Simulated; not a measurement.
**Cis-Sn(NCMe)2Cl4 (C₄H₆Cl₄N₂Sn): a short trajectory**

Aim: follow cis-Sn(NCMe)2Cl4 (C₄H₆Cl₄N₂Sn) for 15 steps at constant energy (700 K) and see how far bonds stretch and how energy moves between motion and potential.

Computed with an electronic-structure code, Gaussian basis. Level: revPBE/def2-SVP with D4 dispersion.

5 further runs of the same task are left out: 2 for a known fault of the program, 3 set aside as unsound or not needed.

### 1 The geometry

The structure was relaxed beforehand with PBE-D4/def2-SVP. Sn takes the def2 core potential; no spin-orbit term is included.

17 atoms, charge 0, spin multiplicity 1.

Atoms are counted from 1 here; the program's logs count them from 0.

Bond lengths: Sn1–N2 2.478 Å, Sn1–Cl8 2.393 Å, Sn1–N9 2.458 Å, Sn1–Cl15 2.399 Å, Sn1–Cl16 2.390 Å, Sn1–Cl17 2.390 Å, N2–C3 1.169 Å, C3–C4 1.449 Å, C4–H5 1.110 Å, C4–H6 1.108 Å, C4–H7 1.108 Å, N9–C10 1.167 Å, C10–C11 1.449 Å, C11–H12 1.109 Å, C11–H13 1.108 Å, C11–H14 1.108 Å. Angles: N2–Sn1–Cl8 170.4°, N2–Sn1–N9 85.4°, N2–Sn1–Cl15 85.4°, N2–Sn1–Cl16 80.3°, N2–Sn1–Cl17 80.4°, Cl8–Sn1–N9 85.0°, Cl8–Sn1–Cl15 104.3°, Cl8–Sn1–Cl16 98.1°, Cl8–Sn1–Cl17 98.1°, N9–Sn1–Cl15 170.7°, N9–Sn1–Cl16 80.8°, N9–Sn1–Cl17 80.7°, Cl15–Sn1–Cl16 97.7°, Cl15–Sn1–Cl17 97.7°, Cl16–Sn1–Cl17 154.1°, Sn1–N2–C3 133.5°, N2–C3–C4 176.6°, C3–C4–H5 107.5° and more.

As a file:

```xyz
17
C4H6Cl4N2Sn
Sn   -0.90487    0.01427   -0.85533
N    -0.71363    0.00657    1.61505
C    -1.49658    0.00761    2.48263
C    -2.52942    0.00910    3.49825
H    -3.50949    0.01710    2.97693
H    -2.45122    0.91024    4.13760
H    -2.46161   -0.89841    4.12975
Cl   -0.68756    0.01784   -3.23880
N     1.55274   -0.00778   -0.84770
C     2.46640   -0.01613   -1.57429
C     3.55735   -0.02642   -2.52774
H     3.12293   -0.02370   -3.54865
H     4.17777   -0.93537   -2.40194
H     4.19332    0.87202   -2.40376
Cl   -3.27422    0.03352   -0.47696
Cl   -0.50130    2.33909   -0.47602
Cl   -0.54066   -2.31955   -0.48902
```

### 2 Dynamics

in.yaml reads:

```yaml
crystal:
  periodic: [false, false, false]
  atoms:
    - {symbol: Sn, position_ang: [-0.904870, 0.014266, -0.855335]}
    - {symbol: N, position_ang: [-0.713630, 0.006574, 1.615047]}
    - {symbol: C, position_ang: [-1.496578, 0.007612, 2.482627]}
    - {symbol: C, position_ang: [-2.529423, 0.009101, 3.498249]}
    - {symbol: H, position_ang: [-3.509489, 0.017096, 2.976929]}
    - {symbol: H, position_ang: [-2.451217, 0.910239, 4.137604]}
    - {symbol: H, position_ang: [-2.461605, -0.898411, 4.129748]}
    - {symbol: Cl, position_ang: [-0.687556, 0.017838, -3.238802]}
    - {symbol: N, position_ang: [1.552737, -0.007777, -0.847699]}
    - {symbol: C, position_ang: [2.466399, -0.016130, -1.574292]}
    - {symbol: C, position_ang: [3.557355, -0.026421, -2.527739]}
    - {symbol: H, position_ang: [3.122929, -0.023696, -3.548648]}
    - {symbol: H, position_ang: [4.177775, -0.935373, -2.401938]}
    - {symbol: H, position_ang: [4.193325, 0.872019, -2.403762]}
    - {symbol: Cl, position_ang: [-3.274221, 0.033525, -0.476960]}
    - {symbol: Cl, position_ang: [-0.501296, 2.339092, -0.476023]}
    - {symbol: Cl, position_ang: [-0.540665, -2.319555, -0.489018]}
basis:
  gaussian: {orbitals: def2-SVP}
hamiltonian: {xc: {name: revPBE}, dispersion: d4}
md: {timestep: 1 fs, n_steps: 15, ensemble: nve, temperature: 700, initial_velocities: maxwell_boltzmann, seed: 127}
scf: {omitted_lower_state_checks: [starts]}
```

The run is started by

```console
$ dft run in.yaml --threads 2 --pin off --events-out ev --progress --plain --max-ram 32768MiB --backend cuda --devices 0, --max-vram 18GiB
```

Standard output, cut to the lines that bear on the results:

```text
Functional definition: revPBE
  name "revPBE"
  cite "Zhang & Yang, Phys. Rev. Lett. 80, 890 (1998) doi:10.1103/PhysRevLett.80.890"
  cite "Perdew, Burke & Ernzerhof, Phys. Rev. Lett. 77, 3865 (1996) doi:10.1103/PhysRevLett.77.3865"
[...]
2395 factors; their error is unknown
[...]
mean field -63120.53329529 eV, -2319.6368139677 hartree, gradient 1.7e-5 eV, S^2 0.000000; 0 other end points of the search recorded, 0 dependent functions left out
[...]
reference -63120.53336367 eV, -2319.6368164805 hartree; 67, 67 occupied and 145, 145 virtual orbitals, 2395 factors
md step     0: t =     0.00 fs  T =   700.0 K  F+E_penalty+E_count = -63122.15856876 eV  E_kin = 1.357230 eV  conserved = -63120.80133877 eV  (31 SCF iters)
[...]
md step     4: t =     4.00 fs  T =   517.7 K  F+E_penalty+E_count = -63121.79888900 eV  E_kin = 1.003755 eV  conserved = -63120.79513369 eV  (33 SCF iters, 5 dispersion substeps)
[...]
md step     8: t =     8.00 fs  T =   277.2 K  F+E_penalty+E_count = -63121.30153749 eV  E_kin = 0.537378 eV  conserved = -63120.76415981 eV  (35 SCF iters, 5 dispersion substeps)
[...]
md step    12: t =    12.00 fs  T =   472.1 K  F+E_penalty+E_count = -63121.70487749 eV  E_kin = 0.915381 eV  conserved = -63120.78949630 eV  (34 SCF iters, 5 dispersion substeps)
[...]
Atom 1 at    -0.790612    -0.080151     1.597235 Å, force     0.422153     0.617700    -0.122925 eV/Å
Atom 2 at    -1.462257     0.167089     2.521985 Å, force    -0.297750    -1.004286    -0.100341 eV/Å
Atom 3 at    -2.530841     0.079508     3.501629 Å, force    -0.442437     0.395859    -1.461505 eV/Å
Atom 4 at    -3.465294     0.063988     2.880128 Å, force     0.129787     0.692699     0.276648 eV/Å
Atom 5 at    -2.467548     0.840824     4.262411 Å, force    -0.301527     0.710162     0.597521 eV/Å
Atom 6 at    -2.572637    -0.899936     3.927164 Å, force     0.468386    -1.296406     0.810523 eV/Å
Atom 7 at    -0.670981     0.074827    -3.290807 Å, force    -0.064412    -0.082798     0.566133 eV/Å
Atom 8 at     1.612624     0.083372    -0.861153 Å, force     0.495037    -0.531636    -0.257504 eV/Å
Atom 9 at     2.537712    -0.055440    -1.572856 Å, force    -0.790153     0.204730     0.000251 eV/Å
Atom 10 at     3.586942    -0.018676    -2.581208 Å, force     0.862241    -0.599382     1.189000 eV/Å
Atom 11 at     3.180896    -0.060389    -3.572009 Å, force    -0.822977     0.156556    -1.119604 eV/Å
Atom 12 at     4.301304    -0.881821    -2.530086 Å, force    -0.229210     0.365151     0.328968 eV/Å
Atom 13 at     4.119047     0.931345    -2.430340 Å, force     0.355422     0.192233    -0.154983 eV/Å
Atom 14 at    -3.377554     0.002298    -0.465632 Å, force     0.819607     0.021261    -0.103613 eV/Å
Atom 15 at    -0.439149     2.286792    -0.442440 Å, force    -0.111596     0.393985     0.081151 eV/Å
Atom 16 at    -0.501085    -2.341880    -0.459933 Å, force    -0.033035     0.287097    -0.181219 eV/Å
Dipole moment:     0.966535     0.023883     0.879613 e Å
Checks for a lower state left out: starts
```

Wall time 36 s (1 × H100 (card shared with other runs) with 2 threads of AMD EPYC 7R13, shared host); peak host memory 0.88 GiB.

### 3 The trajectory

Step by step, with energies from the first frame:

```
time (fs)  T (K)  potential (meV)  conserved (meV)  C11–H12 (Å)
      0.0    700              0.0             0.00        1.109
      1.0    611            180.0             7.60        1.043
      2.0    454            519.7            41.87        1.004
      3.0    433            551.7            34.84        1.013
      4.0    518            359.7             6.20        1.065
      5.0    520            356.8             8.18        1.133
      6.0    418            570.5            23.24        1.194
      7.0    308            794.1            34.27        1.233
      8.0    277            857.0            37.18        1.241
      9.0    348            713.4            31.05        1.219
     10.0    471            460.7            16.73        1.169
     11.0    539            314.3             2.36        1.103
     12.0    472            453.7            11.84        1.038
     13.0    364            694.1            42.48        1.003
     14.0    393            626.1            30.22        1.017
     15.0    494            404.0             4.03        1.072
```

Positions (Å) and forces (eV/Å) at 15.0 fs:

```xyz
17

Sn   -0.921    0.008   -0.854   -0.460   -0.523   -0.348
N    -0.791   -0.080    1.597    0.422    0.618   -0.123
C    -1.462    0.167    2.522   -0.298   -1.004   -0.100
C    -2.531    0.080    3.502   -0.442    0.396   -1.462
H    -3.465    0.064    2.880    0.130    0.693    0.277
H    -2.468    0.841    4.262   -0.302    0.710    0.598
H    -2.573   -0.900    3.927    0.468   -1.296    0.811
Cl   -0.671    0.075   -3.291   -0.064   -0.083    0.566
N     1.613    0.083   -0.861    0.495   -0.532   -0.258
C     2.538   -0.055   -1.573   -0.790    0.205    0.000
C     3.587   -0.019   -2.581    0.862   -0.599    1.189
H     3.181   -0.060   -3.572   -0.823    0.157   -1.120
H     4.301   -0.882   -2.530   -0.229    0.365    0.329
H     4.119    0.931   -2.430    0.355    0.192   -0.155
Cl   -3.378    0.002   -0.466    0.820    0.021   -0.104
Cl   -0.439    2.287   -0.442   -0.112    0.394    0.081
Cl   -0.501   -2.342   -0.460   -0.033    0.287   -0.181
```

### 4 Summary of results

```
                              quantity                          value
                                length             15 steps of 1.0 fs
     temperature, first and last frame                     700, 494 K
              temperature, second half  mean 420 K, from 277 to 539 K
                swing of the potential                        857 meV
largest change of the conserved energy                      42.48 meV
                      range of C11–H12               1.003 to 1.241 Å
```

In words: From 700 K at the start the temperature swings between 277 and 700 K: with 17 atoms it has no steady value yet; starting near a minimum, about half of the kinetic energy flows into the potential. The conserved energy moves by 42.48 meV, 5.0 % of the potential's swing. C11–H12 swings most, by 0.24 Å; no bond breaks. A run of 15 fs gives no averages.
